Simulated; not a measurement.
# BaC2: an energy map of one atom

This session takes BaC2 and sets out to map the energy of atom 2 (C) over a plane.

Program: an electronic-structure code. Level of theory: DFT PBE, scalar-relativistic, plane waves, PAW. These are calculated values, not measurements.

### Step 1. Starting point

It takes space group R-3m (No. 166, trigonal). Conventional cell: a = 5.238 Å, b = 5.238 Å, c = 7.458 Å, α = 90.00°, β = 90.00°, γ = 120.00°. Around Ba (site symmetry -3m) lie 8 C at 3.08 to 3.10 Å. C (site symmetry 3m) has 1 C at 1.27 Å as nearest neighbours.

Structure file:

```cif
data_structure
_symmetry_space_group_name_H-M 'P 1'
_symmetry_Int_Tables_number 1
_cell_length_a 3.9146
_cell_length_b 3.9146
_cell_length_c 3.9146
_cell_angle_alpha 83.977
_cell_angle_beta 83.977
_cell_angle_gamma 83.977
_cell_volume 59.06
loop_
_atom_site_label
_atom_site_type_symbol
_atom_site_fract_x
_atom_site_fract_y
_atom_site_fract_z
_atom_site_occupancy
Ba1 Ba 0.00000 0.00000 0.00000 1
C1 C 0.58494 0.58494 0.58494 1
C2 C 0.41506 0.41506 0.41506 1
```

It goes back to an entry of the Materials Project, which need not be the stable form.

No relaxation comes first: the listed cell is the starting point.

### Step 2. The reference cell

The reference gives a free energy of -6450.9994 eV, pressure -0.68 GPa, largest force 0.034 eV/Å and gap on the mesh 1.51 eV. It was computed beforehand with the settings of the runs below.

### Step 3. Setting up an energy map of one atom

Atom 2 (C) is moved by p along (1.000, 0.000, 0.000) and q along (0.000, 0.000, 1.000) (Å), all else fixed; its images in the other cells move with it. Points alike by symmetry are run once.

### Step 4. p = -0.450, q = -0.450

The input, input.yaml:

```yaml
crystal:
  lattice:
    - [2.6188173636, 1.5119749099, 2.4859528344]
    - [-2.6188173636, 1.5119749099, 2.4859528344]
    - [0.0, -3.0239498197, 2.4859528344]
  atoms:
    - { symbol: Ba, position: [0.0, 0.0, 0.0] }
    - { symbol: C, position: [0.4386813187, 0.6105146074, 0.524597963] }
    - { symbol: C, position: [0.415063, 0.415063, 0.415063] }
basis:
  ecutwfc: 420
kpoints:
  mp_grid: { grid: [9, 9, 9] }
hamiltonian:
  xc: pbe
scf:
  occupations: { method: gaussian, width: 0.05 }
output:
  forces: true
  stress: true
  eigenvalues: true
```

Log, shortened:

```text
Warning: RAYON_NUM_THREADS=1 ignored (pool sized by the plan → 1); use --threads N
[...]
Pseudopotentials: kind: paw
Pseudopotential: Ba, paw, valence charge 10, recommended cutoff 420 eV (normal), Ba.paw
Pseudopotential: C, paw, valence charge 4, recommended cutoff 420 eV (normal), C.paw
Functional definition: PBE
[...]
Crystal: 3 atoms, lattice volume = 59.060 Å³
Basis set: ecut = 420 eV, 1161 PW (Γ), exchange–correlation on 54×54×54 points (8 copies of the dense FFT grid, shifted against one another)
Bands: 13, of which v1, the nominal top of the filled ones, is band 9 counted from 1 (8 counted from 0)
Symmetry: 1 space group operations
Space group: P1 (ITA 1), of the structure as read, at distance tolerance 3.9e-5 Å
k-points: 365 of 729 (time reversal used)
[...]
SCF iter   1: F=—  HF=-6442.394893 eV  |F-HF|=—  |Δ(HF+E_count)|=         —  Δρ=1.38e-2  dr2=1.89e-1  ethr=1.77e-3  ⟨swp⟩=8.8  Hψ=40707  notcnv=0
[...]
SCF iter   7: F=-6442.358510 eV  HF=-6442.358510 eV  |F-HF|=1.86e-8  |Δ(HF+E_count)|=   5.40e-8  Δρ=1.16e-5  dr2=5.81e-8  ethr=5.56e-10  ⟨swp⟩=5.4  Hψ=28453  notcnv=0
[...]
SCF converged after 7 iterations
Free energy (F): -6442.358510 eV
[...]
E sigma→0 (E₀):  -6442.358510 eV
Fermi energy:    7.977874 eV
[...]
--- Forces (eV/Å), atoms counted from 1 ---
  atom   1  Ba    -0.18314410    -0.07234274     0.13205688
  atom   2  C    -33.00823244    -0.47011961    61.54360251
  atom   3  C     33.19106480     0.54269176   -61.67515620
[...]
--- Stress (GPa, compression-positive) ---
       41.706363      -2.371459     -79.570223
       -2.371455      -2.071031       0.095052
      -79.570223       0.095059     134.362537
  P = ⅓ Tr σ = 57.9993 GPa (579.993 kbar)
--- Band table (eV; the first three rows and the last of 365) ---
  k-point 0: bands = ["-20.0910", "-6.6309", "-5.0171", "-4.9229", "-4.8689", "4.0966", "4.2910", "4.6747", "5.9353", "8.6541", "9.2661", "12.3206", "13.1313"]
[...]
```

It took 17 s on 1 thread of an x86-64 CPU, shared host; peak memory 0.65 GiB.

### Step 5. p = -0.450, q = 0.000

input.yaml: that of step 4 with these lines changed.

```diff
@@ -7,3 +7,3 @@
     - { symbol: Ba, position: [0.0, 0.0, 0.0] }
-    - { symbol: C, position: [0.4386813187, 0.6105146074, 0.524597963] }
+    - { symbol: C, position: [0.4990203557, 0.6708536443, 0.584937] }
     - { symbol: C, position: [0.415063, 0.415063, 0.415063] }
```

Log, shortened:

```text
[...]
SCF converged after 6 iterations
Free energy (F): -6450.591431 eV
[...]
E sigma→0 (E₀):  -6450.591431 eV
Fermi energy:    7.615512 eV
[...]
--- Forces (eV/Å), atoms counted from 1 ---
  atom   1  Ba    -0.49669357    -0.18079891     0.11291897
  atom   2  C      2.51579119    -0.04896610    -4.18772791
  atom   3  C     -2.01915038     0.22972705     4.07477963
[...]
--- Stress (GPa, compression-positive) ---
        0.839700      -0.487022       2.255384
       -0.487021       1.277230      -0.662878
        2.255378      -0.662876     -14.281596
  P = ⅓ Tr σ = -4.0549 GPa (-40.549 kbar)
--- Band table (eV; the first three rows and the last of 365) ---
  k-point 0: bands = ["-19.6422", "-5.3452", "-4.5713", "-4.5336", "-4.4161", "4.1028", "4.8027", "6.1203", "6.4346", "8.1578", "8.9627", "11.4224", "12.4946"]
[...]
```

Run time: 15 s. Hardware: 1 thread of an x86-64 CPU, shared host; peak memory 0.65 GiB.

### Step 6. At p = -0.450, q = 0.450

input.yaml: that of step 5 with these lines changed.

```diff
@@ -7,3 +7,3 @@
     - { symbol: Ba, position: [0.0, 0.0, 0.0] }
-    - { symbol: C, position: [0.4990203557, 0.6708536443, 0.584937] }
+    - { symbol: C, position: [0.5593593926, 0.7311926813, 0.645276037] }
     - { symbol: C, position: [0.415063, 0.415063, 0.415063] }
```

Log, shortened:

```text
Warning: RAYON_NUM_THREADS=1 ignored (pool sized by the plan → 1); use --threads N
[...]
[... 4 set-up lines as earlier in the session ...]
[...]
Crystal: 3 atoms, lattice volume = 59.060 Å³
Basis set: ecut = 420 eV, 1161 PW (Γ), exchange–correlation on 54×54×54 points (8 copies of the dense FFT grid, shifted against one another)
Bands: 13, of which v1, the nominal top of the filled ones, is band 9 counted from 1 (8 counted from 0)
[... 2 set-up lines as earlier in the session ...]
k-points: 365 of 729 (time reversal used)
[...]
SCF iter   1: F=—  HF=-6447.057725 eV  |F-HF|=—  |Δ(HF+E_count)|=         —  Δρ=4.47e-3  dr2=1.65e-2  ethr=1.77e-3  ⟨swp⟩=8.4  Hψ=35958  notcnv=0
[...]
SCF iter   6: F=-6447.055159 eV  HF=-6447.055159 eV  |F-HF|=2.51e-9  |Δ(HF+E_count)|=   1.03e-7  Δρ=5.81e-6  dr2=2.00e-8  ethr=5.56e-10  ⟨swp⟩=5.8  Hψ=24443  notcnv=0
[...]
SCF converged after 6 iterations
Free energy (F): -6447.055159 eV
[...]
E sigma→0 (E₀):  -6447.055157 eV
Entropy (-TS):   -0.000006 eV (-0.002 meV/atom)
Fermi energy:    7.606927 eV
[...]
--- Forces (eV/Å), atoms counted from 1 ---
  atom   1  Ba    -0.55947889    -0.30419278     0.78777227
  atom   2  C      2.74953825     0.10924540    -8.29003745
  atom   3  C     -2.19005004     0.19495277     7.50227698
[...]
--- Stress (GPa, compression-positive) ---
       -0.168780       2.232944       9.239767
        2.232943       1.647297      -0.881782
        9.239767      -0.881783     -29.632021
  P = ⅓ Tr σ = -9.3845 GPa (-93.845 kbar)
--- Band table (eV; the first three rows and the last of 365) ---
  k-point 0: bands = ["-19.2643", "-4.4745", "-4.2149", "-4.1789", "-3.4703", "2.5067", "5.2931", "6.9013", "7.1270", "7.7410", "7.8813", "11.1431", "11.9440"]
[...]
```

Wall time 14 s (1 thread of an x86-64 CPU, shared host); peak memory 0.66 GiB.

### Step 7. Point p = 0.000, q = -0.450

input.yaml: that of step 6 with these lines changed.

```diff
@@ -7,3 +7,3 @@
     - { symbol: Ba, position: [0.0, 0.0, 0.0] }
-    - { symbol: C, position: [0.5593593926, 0.7311926813, 0.645276037] }
+    - { symbol: C, position: [0.524597963, 0.524597963, 0.524597963] }
     - { symbol: C, position: [0.415063, 0.415063, 0.415063] }
```

Log, shortened:

```text
[...]
SCF converged after 7 iterations
Free energy (F): -6430.830215 eV
[...]
E sigma→0 (E₀):  -6430.830215 eV
Fermi energy:    8.119698 eV
[...]
--- Forces (eV/Å), atoms counted from 1 ---
  atom   1  Ba    -0.00000000    -0.00000000    -0.11076282
  atom   2  C     -0.00000000     0.00000000   139.45314685
  atom   3  C      0.00000000    -0.00000000  -139.34078825
[...]
--- Stress (GPa, compression-positive) ---
       -3.581367      -0.000000      -0.000000
       -0.000000      -3.581367       0.000000
       -0.000000       0.000000     305.299967
  P = ⅓ Tr σ = 99.3791 GPa (993.791 kbar)
--- Band table (eV; the first three rows and the last of 85) ---
  k-point 0: bands = ["-20.3158", "-6.1640", "-5.1890", "-5.1890", "-5.0602", "3.2234", "3.2234", "5.0382", "6.2354", "8.7677", "8.7677", "12.9255", "12.9255"]
[...]
```

Wall time 4.2 s (1 thread of an x86-64 CPU, shared host); peak memory 0.43 GiB.

### Step 8. Point p = 0.000, q = 0.450

input.yaml: that of step 7 with these lines changed.

```diff
@@ -7,3 +7,3 @@
     - { symbol: Ba, position: [0.0, 0.0, 0.0] }
-    - { symbol: C, position: [0.524597963, 0.524597963, 0.524597963] }
+    - { symbol: C, position: [0.645276037, 0.645276037, 0.645276037] }
     - { symbol: C, position: [0.415063, 0.415063, 0.415063] }
```

Log, shortened:

```text
[...]
SCF converged after 6 iterations
Free energy (F): -6447.680797 eV
[...]
E sigma→0 (E₀):  -6447.680797 eV
Fermi energy:    7.304434 eV
[...]
--- Forces (eV/Å), atoms counted from 1 ---
  atom   1  Ba    -0.00000000     0.00000000     0.91623144
  atom   2  C      0.00000000    -0.00000000    -9.37286245
  atom   3  C     -0.00000000     0.00000000     8.45663746
[...]
--- Stress (GPa, compression-positive) ---
        0.173695      -0.000000       0.000000
       -0.000000       0.173695      -0.000000
       -0.000000      -0.000000     -31.415815
  P = ⅓ Tr σ = -10.3561 GPa (-103.561 kbar)
--- Band table (eV; the first three rows and the last of 85) ---
  k-point 0: bands = ["-19.3020", "-4.3718", "-4.2385", "-4.2385", "-3.6777", "2.6580", "5.5180", "6.9758", "6.9758", "7.5829", "7.5829", "11.9663", "11.9663"]
[...]
```

Run time: 4.1 s. Hardware: 1 thread of an x86-64 CPU, shared host; peak memory 0.43 GiB.

### Step 9. Point p = -0.450, q = -0.225

input.yaml: that of step 8 with these lines changed.

```diff
@@ -7,3 +7,3 @@
     - { symbol: Ba, position: [0.0, 0.0, 0.0] }
-    - { symbol: C, position: [0.645276037, 0.645276037, 0.645276037] }
+    - { symbol: C, position: [0.4688508372, 0.6406841258, 0.5547674815] }
     - { symbol: C, position: [0.415063, 0.415063, 0.415063] }
```

Log, shortened:

```text
Warning: RAYON_NUM_THREADS=1 ignored (pool sized by the plan → 1); use --threads N
[...]
[... 4 set-up lines as earlier in the session ...]
[...]
Crystal: 3 atoms, lattice volume = 59.060 Å³
Basis set: ecut = 420 eV, 1161 PW (Γ), exchange–correlation on 54×54×54 points (8 copies of the dense FFT grid, shifted against one another)
Bands: 13, of which v1, the nominal top of the filled ones, is band 9 counted from 1 (8 counted from 0)
[... 2 set-up lines as earlier in the session ...]
k-points: 365 of 729 (time reversal used)
[...]
SCF iter   1: F=—  HF=-6449.936780 eV  |F-HF|=—  |Δ(HF+E_count)|=         —  Δρ=3.54e-3  dr2=1.49e-2  ethr=1.77e-3  ⟨swp⟩=8.7  Hψ=40280  notcnv=0
[...]
SCF iter   7: F=-6449.940822 eV  HF=-6449.940822 eV  |F-HF|=1.29e-8  |Δ(HF+E_count)|=   1.98e-8  Δρ=6.58e-6  dr2=2.86e-8  ethr=5.56e-10  ⟨swp⟩=5.0  Hψ=17293  notcnv=0
[...]
SCF converged after 7 iterations
Free energy (F): -6449.940822 eV
[...]
E sigma→0 (E₀):  -6449.940822 eV
Fermi energy:    7.828784 eV
[...]
--- Forces (eV/Å), atoms counted from 1 ---
  atom   1  Ba    -0.35792725    -0.12293576     0.07569236
  atom   2  C     -4.70393192    -0.22924623    13.23127224
  atom   3  C      5.06177136     0.35221255   -13.30669621
[...]
--- Stress (GPa, compression-positive) ---
        8.519050      -1.515594     -19.726329
       -1.515592      -0.270477      -0.406722
      -19.726337      -0.406719      35.929574
  P = ⅓ Tr σ = 14.7260 GPa (147.260 kbar)
--- Band table (eV; the first three rows and the last of 365) ---
  k-point 0: bands = ["-19.8626", "-6.2696", "-4.7778", "-4.7501", "-4.6401", "4.6096", "4.9767", "5.2847", "5.5564", "8.4893", "9.2419", "11.9296", "12.9340"]
[...]
```

It took 17 s on 1 thread of an x86-64 CPU, shared host; peak memory 0.65 GiB.

### Step 10. At p = -0.450, q = 0.225

input.yaml: that of step 9 with these lines changed.

```diff
@@ -7,3 +7,3 @@
     - { symbol: Ba, position: [0.0, 0.0, 0.0] }
-    - { symbol: C, position: [0.4688508372, 0.6406841258, 0.5547674815] }
+    - { symbol: C, position: [0.5291898742, 0.7010231628, 0.6151065185] }
     - { symbol: C, position: [0.415063, 0.415063, 0.415063] }
```

Log, shortened:

```text
Warning: RAYON_NUM_THREADS=1 ignored (pool sized by the plan → 1); use --threads N
[...]
[... 4 set-up lines as earlier in the session ...]
[...]
Crystal: 3 atoms, lattice volume = 59.060 Å³
Basis set: ecut = 420 eV, 1161 PW (Γ), exchange–correlation on 54×54×54 points (8 copies of the dense FFT grid, shifted against one another)
Bands: 13, of which v1, the nominal top of the filled ones, is band 9 counted from 1 (8 counted from 0)
[... 2 set-up lines as earlier in the session ...]
k-points: 365 of 729 (time reversal used)
[...]
SCF iter   1: F=—  HF=-6449.009970 eV  |F-HF|=—  |Δ(HF+E_count)|=         —  Δρ=4.34e-3  dr2=2.04e-2  ethr=1.77e-3  ⟨swp⟩=8.3  Hψ=37008  notcnv=0
[...]
SCF iter   6: F=-6449.005819 eV  HF=-6449.005819 eV  |F-HF|=5.83e-9  |Δ(HF+E_count)|=   1.12e-7  Δρ=5.29e-6  dr2=1.07e-8  ethr=5.56e-10  ⟨swp⟩=6.5  Hψ=27657  notcnv=0
[...]
SCF converged after 6 iterations
Free energy (F): -6449.005819 eV
[...]
E sigma→0 (E₀):  -6449.005819 eV
Fermi energy:    7.480528 eV
[...]
--- Forces (eV/Å), atoms counted from 1 ---
  atom   1  Ba    -0.57212956    -0.23842529     0.30766544
  atom   2  C      3.50837095     0.07411986    -8.63416539
  atom   3  C     -2.93625691     0.16429077     8.32650349
[...]
--- Stress (GPa, compression-positive) ---
        0.006281       0.725170       8.483114
        0.725170       2.145354      -0.760418
        8.483111      -0.760419     -31.710634
  P = ⅓ Tr σ = -9.8530 GPa (-98.530 kbar)
--- Band table (eV; the first three rows and the last of 365) ---
  k-point 0: bands = ["-19.4459", "-4.6990", "-4.3838", "-4.2816", "-4.0568", "3.2639", "5.0500", "6.7579", "7.0313", "7.7647", "8.3958", "11.1635", "12.0878"]
[...]
```

It took 16 s on 1 thread of an x86-64 CPU, shared host; peak memory 0.65 GiB.

### Step 11. Results of the scan

Energy above the undisturbed cell in eV/cell; points alike by symmetry are filled in, and a dash was not computed:

```
 p \ q  -0.450  -0.225  0.000  0.225  0.450
-0.450   8.641   1.059  0.408  1.994  3.944
-0.225       –       –      –      –      –
 0.000  20.169       –  0.000      –  3.319
 0.225       –       –      –      –      –
 0.450   8.641   1.059  0.408  1.994  3.944
```

Pressure in GPa:

```csv
p \ q,-0.450,-0.225,0.000,0.225,0.450
-0.450,58.0,14.7,-4.1,-9.9,-9.4
-0.225,–,–,–,–,–
0.000,99.4,–,-0.7,–,-10.4
0.225,–,–,–,–,–
0.450,58.0,14.7,-4.1,-9.9,-9.4
```

Gap on the mesh in eV:

| p \ q | -0.450 | -0.225 | 0.000 | 0.225 | 0.450 |
| --- | --- | --- | --- | --- | --- |
| -0.450 | 1.35 | 1.32 | 1.09 | 0.57 | 0.19 |
| -0.225 | – | – | – | – | – |
| 0.000 | 1.30 | – | 1.51 | – | 0.56 |
| 0.225 | – | – | – | – | – |
| 0.450 | 1.35 | 1.32 | 1.09 | 0.57 | 0.19 |

### Step 12. Results

| quantity | value |
| --- | --- |
| highest point | 20.169 eV/cell at (p, q) = (0.000, -0.450) |
| lowest point away from the origin | 0.408 eV/cell at (-0.450, 0.000) |

What this shows: No computed point lies below the origin. The gap on the mesh runs from 0.19 to 1.51 eV over the map. Where forces pass 15 eV/Å atoms stand far too close, the PAW spheres overlap strongly and those numbers are rough.
